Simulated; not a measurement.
**SiGeH₂ (singlet): correlated methods under varied settings at distance Si1–H3 = 1.361 Å**

Aim: run SiGeH₂ (singlet) at one geometry under a spread of methods and options, and see what each costs and gives.

Program: an electronic-structure code, Gaussian basis. Level of theory: the settings change from run to run. These are calculated values, not measurements.

19 further runs of the same task are left out: 2 for a mislabelled method, 11 that didn't finish, 6 set aside as unsound or not needed.

## 1. The geometry

The geometry derives from a PBE0/def2-TZVP stationary point (not a proven minimum). One bond is set to the value named and the two fragments are kept rigid. No spin-orbit coupling is included. The filled d shell of Ge may be among the frozen orbitals whatever the setting's name suggests; the logs give the count.

4 atoms, charge 0, spin multiplicity 1.

Atoms are counted from 1 here; the program's logs count them from 0.

Bond lengths: Si1–Ge2 2.167 Å, Si1–H3 1.361 Å, Si1–H4 1.620 Å, Ge2–H4 1.851 Å. Angles: Ge2–Si1–H3 163.0°, Ge2–Si1–H4 56.3°, H3–Si1–H4 106.7°, Si1–Ge2–H4 46.8°, Si1–H4–Ge2 76.9°.

## 2. MP2 on RHF/cc-pVDZ

Contents of in.yaml:

```yaml
crystal:
  periodic: [false, false, false]
  atoms:
    - {symbol: Si, position_ang: [0.000000, 0.074243, 1.526176]}
    - {symbol: Ge, position_ang: [0.000000, -0.006776, -0.638930]}
    - {symbol: H, position_ang: [0.000000, -0.273922, 2.841890]}
    - {symbol: H, position_ang: [0.000000, -1.306465, 0.678582]}
basis:
  gaussian: {orbitals: cc-pVDZ}
magnetization: {spin_polarized: false}
correlation: {method: mp2, electrons: outside_noble_gas}
output: {forces: true}
```

Run with:

```
> dft run in.yaml --threads 1 --pin off --events-out ev --progress --plain --max-ram 2393MiB
```

Log:

```text
Functional definition: HF
  name "HF"
  cite "Fock, Z. Phys. 61, 126 (1930) doi:10.1007/BF01340294"
  parent pbe
  exchange = exact_x
  correlation = 0
600 factors; integrals over basis functions are off by at most 1.3e-3 eV
mean field evaluation 1: about -64363.3423 eV, gradient 9.1e0 eV
mean field evaluation 2: about -64363.3481 eV, gradient 9.1e0 eV
mean field evaluation 4: about -64363.8994 eV, gradient 1.7e0 eV
mean field evaluation 8: about -64363.9166 eV, gradient 6.7e-4 eV
mean field -64363.91661004 eV, -2365.3303079893 hartree, gradient 2.8e-6 eV, S^2 0.000000; 0 other end points of the search recorded, 0 dependent functions left out; unrestricted orbitals would lower it
mean field evaluation 16: about -64364.0066 eV, gradient 1.1e-1 eV
19 core orbitals not correlated: weight in the atoms' cores, before any rotation towards them, 1.000 or more for the frozen orbitals, at most 0.000 for the correlated occupied ones
reference -64363.91661004 eV, -2365.3303079893 hartree; 5, 5 occupied and 31, 31 virtual orbitals, 600 factors
second order -5.01796446 eV of doubles, -0.00000000 eV of singles
the calculation of the forces begins
Total energy: -64368.93457450 eV, -2365.5147147819 hartree
Atom 0 at     0.000000     0.074243     1.526176 Å, force    -0.000000     0.795415    -2.198234 eV/Å
Atom 1 at     0.000000    -0.006776    -0.638930 Å, force     0.000000    -0.040168    -0.848774 eV/Å
Atom 2 at     0.000000    -0.273922     2.841890 Å, force     0.000000    -0.772251     3.094064 eV/Å
Atom 3 at     0.000000    -1.306465     0.678582 Å, force     0.000000     0.017003    -0.047056 eV/Å
Dipole moment:    -0.000000     0.032290     0.135042 e Å
```

Run time: 1.5 s. Hardware: 1 thread of Arm Neoverse V1, shared host.

## 3. CCSD on RHF/cc-pVDZ

Changes to in.yaml since step 2:

```diff
@@ -10,3 +10,3 @@
 magnetization: {spin_polarized: false}
-correlation: {method: mp2, electrons: outside_noble_gas}
+correlation: {method: ccsd, electrons: outside_noble_gas}
 output: {forces: true}
```

Launched as before.

Log, shortened:

```text
Functional definition: HF
  name "HF"
  cite "Fock, Z. Phys. 61, 126 (1930) doi:10.1007/BF01340294"
  parent pbe
[...]
600 factors; integrals over basis functions are off by at most 1.3e-3 eV
[...]
mean field -64363.91661004 eV, -2365.3303079893 hartree, gradient 2.8e-6 eV, S^2 0.000000; 0 other end points of the search recorded, 0 dependent functions left out; unrestricted orbitals would lower it
19 core orbitals not correlated: weight in the atoms' cores, before any rotation towards them, 1.000 or more for the frozen orbitals, at most 0.000 for the correlated occupied ones
reference -64363.91661004 eV, -2365.3303079893 hartree; 5, 5 occupied and 31, 31 virtual orbitals, 600 factors
second order -5.01796446 eV of doubles, -0.00000000 eV of singles
cycle   1  -5.55317656 eV  change   -5.4e-1 eV  update   8.4e-2
[...]
cycle  11  -5.85480860 eV  change   -8.6e-7 eV  update   1.9e-6
[...]
Total energy: -64369.77141863 eV, -2365.5454682367 hartree
Atom 0 at     0.000000     0.074243     1.526176 Å, force    -0.000000     0.813855    -2.249145 eV/Å
Atom 1 at     0.000000    -0.006776    -0.638930 Å, force     0.000000     0.045808    -0.896340 eV/Å
Atom 2 at     0.000000    -0.273922     2.841890 Å, force    -0.000000    -0.787312     3.095894 eV/Å
Atom 3 at     0.000000    -1.306465     0.678582 Å, force    -0.000000    -0.072351     0.049591 eV/Å
Dipole moment:     0.000000     0.034714     0.128585 e Å
```

Run time: 2.1 s. Hardware: 1 thread of Arm Neoverse V1, shared host.

From the report: correlation -5.8548 eV; T1 0.019; largest double amplitude 0.14.

## 4. CCSD(T)/cc-pVDZ

Changes to in.yaml since step 3:

```diff
@@ -10,3 +10,4 @@
 magnetization: {spin_polarized: false}
-correlation: {method: ccsd, electrons: outside_noble_gas}
+hamiltonian: {xc: {name: B3LYP}}
+correlation: {method: ccsd_t, electrons: valence}
 output: {forces: true}
```

The command is unchanged.

Log, shortened:

```text
Functional definition: B3LYP
  name "B3LYP"
  cite "Stephens, Devlin, Chabalowski & Frisch, J. Phys. Chem. 98, 11623 (1994) doi:10.1021/j100096a001"
  cite "Becke, Phys. Rev. A 38, 3098 (1988) doi:10.1103/PhysRevA.38.3098"
  cite "Lee, Yang & Parr, Phys. Rev. B 37, 785 (1988) doi:10.1103/PhysRevB.37.785"
  cite "Vosko, Wilk & Nusair, Can. J. Phys. 58, 1200 (1980) doi:10.1139/p80-159"
[...]
600 factors; integrals over basis functions are off by at most 1.3e-3 eV
[...]
mean field -64426.98840500 eV, -2367.6481537026 hartree, gradient 6.1e-6 eV, S^2 0.000000; 0 other end points of the search recorded, 0 dependent functions left out
14 core orbitals not correlated: weight in the atoms' cores, before any rotation towards them, 1.000 or more for the frozen orbitals, at most 0.000 for the correlated occupied ones
reference -64363.40744503 eV, -2365.3115965204 hartree; 10, 10 occupied and 31, 31 virtual orbitals, 600 factors
second order -5.96618207 eV of doubles, -0.35185939 eV of singles
cycle   1  -6.43748196 eV  change   -1.3e-1 eV  update   8.4e-2
[...]
cycle  11  -6.74553212 eV  change   -2.0e-6 eV  update   1.8e-6
perturbative correction -0.36199219 eV, -0.0133029676 hartree
[...]
Total energy: -64370.51496934 eV, -2365.5727932213 hartree
Atom 0 at     0.000000     0.074243     1.526176 Å, force    -0.000000     0.884062    -2.128796 eV/Å
Atom 1 at     0.000000    -0.006776    -0.638930 Å, force    -0.000000     0.001526    -0.996078 eV/Å
Atom 2 at     0.000000    -0.273922     2.841890 Å, force    -0.000000    -0.806366     3.134718 eV/Å
Atom 3 at     0.000000    -1.306465     0.678582 Å, force     0.000000    -0.079222    -0.009844 eV/Å
Dipole moment:    -0.000000     0.029818     0.132251 e Å
```

Wall time 6 s (1 thread of Arm Neoverse V1, shared host).

From the report: correlation -7.1075 eV; T1 0.012; largest double amplitude 0.14. The orbitals are Kohn-Sham ones, so correlation energy and T1 don't compare with those on Hartree-Fock orbitals.

## 5. CCSD on RHF/STO-3G

Changes to in.yaml since step 4:

```diff
@@ -8,6 +8,7 @@
 basis:
-  gaussian: {orbitals: cc-pVDZ}
+  gaussian: {orbitals: STO-3G}
 magnetization: {spin_polarized: false}
-hamiltonian: {xc: {name: B3LYP}}
-correlation: {method: ccsd_t, electrons: valence}
+correlation: {method: ccsd, electrons: all}
+accuracy: high
+scf: {omitted_lower_state_checks: [cluster_reference]}
 output: {forces: true}
```

Launched as before.

Log, shortened:

```text
Functional definition: HF
  name "HF"
  cite "Fock, Z. Phys. 61, 126 (1930) doi:10.1007/BF01340294"
  parent pbe
[...]
424 factors; integrals over basis functions are off by at most 1.1e-8 eV
[...]
mean field -63629.23069043 eV, -2338.3310984318 hartree, gradient 3.7e-8 eV, S^2 0.000000; 0 other end points of the search recorded, 0 dependent functions left out; unrestricted orbitals would lower it
reference -63629.23069043 eV, -2338.3310984318 hartree; 24, 24 occupied and 5, 5 virtual orbitals, 424 factors
second order -3.02080460 eV of doubles, -0.00000000 eV of singles
cycle   1  -3.30952374 eV  change   -2.9e-1 eV  update   8.4e-2
[...]
cycle  24  -3.63195609 eV  change    2.3e-9 eV  update   1.5e-9
[...]
Total energy: -63632.86264652 eV, -2338.4645703563 hartree
Atom 0 at     0.000000     0.074243     1.526176 Å, force    -0.000000     0.397718    -5.578476 eV/Å
Atom 1 at     0.000000    -0.006776    -0.638930 Å, force     0.000000     0.077296     2.611021 eV/Å
Atom 2 at     0.000000    -0.273922     2.841890 Å, force     0.000000    -0.766575     2.794709 eV/Å
Atom 3 at     0.000000    -1.306465     0.678582 Å, force     0.000000     0.291561     0.172746 eV/Å
Dipole moment:     0.000000     0.051136     0.243757 e Å
Checks for a lower state left out: cluster_reference
```

Wall time 2.6 s (1 thread of Arm Neoverse V1, shared host).

From the report: correlation -3.6320 eV; T1 0.007; largest double amplitude 0.26.

## 6. BCCD on UHF/cc-pVDZ

Contents of in.yaml:

```yaml
crystal:
  periodic: [false, false, false]
  atoms:
    - {symbol: Si, position_ang: [0.000000, 0.074243, 1.526176]}
    - {symbol: Ge, position_ang: [0.000000, -0.006776, -0.638930]}
    - {symbol: H, position_ang: [0.000000, -0.273922, 2.841890]}
    - {symbol: H, position_ang: [0.000000, -1.306465, 0.678582]}
basis:
  gaussian: {orbitals: cc-pVDZ}
magnetization: {spin_polarized: true, initial_magnetization: 0}
correlation: {method: bccd, electrons: outside_noble_gas}
```

Launched as before.

Log, shortened:

```text
Functional definition: HF
  name "HF"
  cite "Fock, Z. Phys. 61, 126 (1930) doi:10.1007/BF01340294"
  parent pbe
[...]
600 factors; integrals over basis functions are off by at most 1.3e-3 eV
[...]
mean field -64364.00753540 eV, -2365.3336494346 hartree, gradient 2.5e-6 eV, S^2 0.414099; 7 other end points of the search recorded, 0 dependent functions left out
determinant -64364.00753540 eV, -2365.3336494346 hartree, with singles and doubles -64369.74385394 eV, -2365.5444552528 hartree
determinant -64362.11511830 eV, -2365.2641043891 hartree, with singles and doubles -64367.35577616 eV, -2365.4566950132 hartree
determinant -64360.64233124 eV, -2365.2099804629 hartree, with singles and doubles -64366.03936717 eV, -2365.4083178749 hartree
determinant -64360.59209617 eV, -2365.2081343579 hartree, with singles and doubles -64366.97978927 eV, -2365.4428777498 hartree
19 core orbitals not correlated: weight in the atoms' cores, before any rotation towards them, 1.000 or more for the frozen orbitals, at most 0.000 for the correlated occupied ones
reference -64364.00753540 eV, -2365.3336494346 hartree; 5, 5 occupied and 31, 31 virtual orbitals, 600 factors
second order -4.55893016 eV of doubles, -0.00000000 eV of singles
cycle   1  -5.75190426 eV  change   -1.6e-2 eV  update   4.7e-2
[...]
cycle  13  -5.74474947 eV  change    1.2e-7 eV  update   5.3e-6
Total energy: -64369.75228487 eV, -2365.5447650837 hartree
```

Run time: 7.5 s. Hardware: 1 thread of Arm Neoverse V1, shared host.

From the report: ⟨S²⟩ of the determinant 0.414 (pure singlet: 0.00); correlation -5.7447 eV; largest double amplitude 0.14.

## 7. CCSD/cc-pVDZ

Changes to in.yaml since step 6:

```diff
@@ -10,2 +10,3 @@
 magnetization: {spin_polarized: true, initial_magnetization: 0}
-correlation: {method: bccd, electrons: outside_noble_gas}
+hamiltonian: {xc: {name: r2SCAN}}
+correlation: {method: ccsd, electrons: outside_noble_gas}
```

The command is unchanged.

Log, shortened:

```text
Functional definition: r2SCAN
  name "r2SCAN"
  cite "Furness, Kaplan, Ning, Perdew & Sun, J. Phys. Chem. Lett. 11, 8208 (2020) doi:10.1021/acs.jpclett.0c02405"
  cite "Furness, Kaplan, Ning, Perdew & Sun, J. Phys. Chem. Lett. 11, 9248 (2020) doi:10.1021/acs.jpclett.0c03077"
  parent r2scan
[...]
600 factors; integrals over basis functions are off by at most 1.3e-3 eV
[...]
mean field -64424.04681152 eV, -2367.5400521362 hartree, gradient 1.3e-6 eV, S^2 0.000000; 4 other end points of the search recorded, 0 dependent functions left out
19 core orbitals not correlated: weight in the atoms' cores, before any rotation towards them, 0.999 or more for the frozen orbitals, at most 0.000 for the correlated occupied ones
reference -64363.33021995 eV, -2365.3087585511 hartree; 5, 5 occupied and 31, 31 virtual orbitals, 600 factors
second order -5.39347665 eV of doubles, -0.24689366 eV of singles
cycle   1  -5.87571177 eV  change   -2.4e-1 eV  update   8.2e-2
[...]
cycle  10  -6.15911061 eV  change    2.6e-6 eV  update   8.4e-6
Total energy: -64369.48933056 eV, -2365.5351016911 hartree
```

Wall time 8 s (1 thread of Arm Neoverse V1, shared host).

From the report: ⟨S²⟩ of the determinant 0.000 (pure singlet: 0.00); correlation -6.1591 eV; T1 0.016; largest double amplitude 0.14. The orbitals are Kohn-Sham ones, so correlation energy and T1 don't compare with those on Hartree-Fock orbitals.

## 8. CCSD on RHF/def2-SVP

Changes to in.yaml since step 7:

```diff
@@ -8,5 +8,4 @@
 basis:
-  gaussian: {orbitals: cc-pVDZ}
-magnetization: {spin_polarized: true, initial_magnetization: 0}
-hamiltonian: {xc: {name: r2SCAN}}
-correlation: {method: ccsd, electrons: outside_noble_gas}
+  gaussian: {orbitals: def2-SVP}
+magnetization: {spin_polarized: false}
+correlation: {method: ccsd, electrons: outside_noble_gas, diis_vectors: 12}
```

Launched as before.

Log, shortened:

```text
Functional definition: HF
  name "HF"
  cite "Fock, Z. Phys. 61, 126 (1930) doi:10.1007/BF01340294"
  parent pbe
[...]
587 factors; integrals over basis functions are off by at most 1.2e-3 eV
[...]
mean field -64355.07213838 eV, -2365.0052796507 hartree, gradient 1.1e-6 eV, S^2 0.000000; 0 other end points of the search recorded, 0 dependent functions left out; unrestricted orbitals would lower it
19 core orbitals not correlated: weight in the atoms' cores, before any rotation towards them, 1.000 or more for the frozen orbitals, at most 0.000 for the correlated occupied ones
reference -64355.07213838 eV, -2365.0052796507 hartree; 5, 5 occupied and 36, 36 virtual orbitals, 587 factors
second order -5.01581732 eV of doubles, -0.00000000 eV of singles
cycle   1  -5.54661063 eV  change   -5.3e-1 eV  update   8.4e-2
[...]
cycle  10  -5.85120122 eV  change    2.3e-6 eV  update   6.1e-6
Total energy: -64360.92333959 eV, -2365.2203073293 hartree
```

It took 0.93 s on 1 thread of Arm Neoverse V1, shared host.

From the report: correlation -5.8512 eV; T1 0.019; largest double amplitude 0.15.

## 9. CCSDT(Q)/B/STO-3G

Changes to in.yaml since step 8:

```diff
@@ -8,4 +8,5 @@
 basis:
-  gaussian: {orbitals: def2-SVP}
-magnetization: {spin_polarized: false}
-correlation: {method: ccsd, electrons: outside_noble_gas, diis_vectors: 12}
+  gaussian: {orbitals: STO-3G}
+magnetization: {spin_polarized: true, initial_magnetization: 0}
+hamiltonian: {xc: {name: PBE}}
+correlation: {method: ccsdt_q_b, electrons: all}
```

Launched as before.

Log, shortened:

```text
Functional definition: PBE
  name "PBE"
  cite "Perdew, Burke & Ernzerhof, Phys. Rev. Lett. 77, 3865 (1996) doi:10.1103/PhysRevLett.77.3865"
  parent pbe
[...]
408 factors; integrals over basis functions are off by at most 3.4e-8 eV
[...]
mean field -63665.72657627 eV, -2339.6722974985 hartree, gradient 2.9e-6 eV, S^2 0.000000; 10 other end points of the search recorded, 0 dependent functions left out
reference -63627.57126606 eV, -2338.2701157108 hartree; 24, 24 occupied and 5, 5 virtual orbitals, 408 factors
second order -3.69505777 eV of doubles, -1.29834501 eV of singles
cycle   1  -4.55437585 eV  change    3.5e-1 eV  update   1.3e-1
[...]
cycle  17  -5.39934284 eV  change    3.1e-6 eV  update   1.0e-6
perturbative correction -0.02968441 eV, -0.0010908819 hartree
Total energy: -63633.00029331 eV, -2338.4696287823 hartree
```

Wall time 42 s (1 thread of Arm Neoverse V1, shared host); peak memory 1.4 GiB.

From the report: ⟨S²⟩ of the determinant 0.000 (pure singlet: 0.00); correlation -5.4290 eV; T1 0.030; largest double amplitude 0.25. The orbitals are Kohn-Sham ones, so correlation energy and T1 don't compare with those on Hartree-Fock orbitals.

## 10. CCSDTQ/STO-3G

Changes to in.yaml since step 9:

```diff
@@ -9,4 +9,5 @@
   gaussian: {orbitals: STO-3G}
-magnetization: {spin_polarized: true, initial_magnetization: 0}
-hamiltonian: {xc: {name: PBE}}
-correlation: {method: ccsdt_q_b, electrons: all}
+magnetization: {spin_polarized: false}
+hamiltonian: {xc: {name: B3LYP}}
+correlation: {method: ccsdtq, electrons: valence}
+output: {forces: true}
```

Launched as before.

Log, shortened:

```text
Functional definition: B3LYP
  name "B3LYP"
  cite "Stephens, Devlin, Chabalowski & Frisch, J. Phys. Chem. 98, 11623 (1994) doi:10.1021/j100096a001"
  cite "Becke, Phys. Rev. A 38, 3098 (1988) doi:10.1103/PhysRevA.38.3098"
  cite "Lee, Yang & Parr, Phys. Rev. B 37, 785 (1988) doi:10.1103/PhysRevB.37.785"
  cite "Vosko, Wilk & Nusair, Can. J. Phys. 58, 1200 (1980) doi:10.1139/p80-159"
[...]
408 factors; integrals over basis functions are off by at most 3.4e-8 eV
[...]
mean field -63680.12484848 eV, -2340.2014242426 hartree, gradient 6.3e-6 eV, S^2 0.000000; 0 other end points of the search recorded, 0 dependent functions left out
14 core orbitals not correlated: weight in the atoms' cores, before any rotation towards them, 0.999 or more for the frozen orbitals, at most 0.000 for the correlated occupied ones
reference -63628.45378581 eV, -2338.3025477133 hartree; 10, 10 occupied and 5, 5 virtual orbitals, 408 factors
second order -3.22898264 eV of doubles, -0.43064424 eV of singles
cycle   1  -3.73659756 eV  change   -9.7e-2 eV  update   1.0e-1
[...]
cycle  21  -4.31707329 eV  change    1.2e-7 eV  update   1.6e-6
[...]
Total energy: -63632.77085909 eV, -2338.4611972304 hartree
Atom 0 at     0.000000     0.074243     1.526176 Å, force    -0.000000     0.483493    -5.398597 eV/Å
Atom 1 at     0.000000    -0.006776    -0.638930 Å, force     0.000000     0.046844     2.473974 eV/Å
Atom 2 at     0.000000    -0.273922     2.841890 Å, force    -0.000000    -0.774421     2.819512 eV/Å
Atom 3 at     0.000000    -1.306465     0.678582 Å, force    -0.000000     0.244084     0.105111 eV/Å
Dipole moment:    -0.000000     0.046372     0.243630 e Å
```

It took 36 s on 1 thread of Arm Neoverse V1, shared host; peak memory 0.28 GiB.

From the report: correlation -4.3171 eV; T1 0.030; largest double amplitude 0.26. The orbitals are Kohn-Sham ones, so correlation energy and T1 don't compare with those on Hartree-Fock orbitals.

## 11. All runs side by side

```csv
level,correlated,functions,energy (eV),time
MP2 on RHF/cc-pVDZ,outside noble gas,55,-64368.9346,1.5 s
CCSD on RHF/cc-pVDZ,outside noble gas,55,-64369.7714,2.1 s
CCSD(T)/cc-pVDZ (on B3LYP orbitals),valence,55,-64370.5150,6 s
CCSD on RHF/STO-3G,all,29,-63632.8626,2.6 s
BCCD on UHF/cc-pVDZ,outside noble gas,55,-64369.7523,7.5 s
CCSD/cc-pVDZ (on r2SCAN orbitals),outside noble gas,55,-64369.4893,8 s
CCSD on RHF/def2-SVP,outside noble gas,60,-64360.9233,0.93 s
CCSDT(Q)/B/STO-3G (on PBE orbitals),all,29,-63633.0003,42 s
CCSDTQ/STO-3G (on B3LYP orbitals),valence,29,-63632.7709,36 s
```

## 12. Results

```
quantity                                      value
    runs                                          9
quickest               CCSD on RHF/def2-SVP, 0.93 s
 slowest  CCSDT(Q)/B/STO-3G (on PBE orbitals), 42 s
```

What this shows: Total energies in different bases, with other cores or another treatment of relativity can't be set against each other. CCSDT(Q)/B/STO-3G (on PBE orbitals) took 45 times as long as CCSD on RHF/def2-SVP; the jobs differ in more than the method.
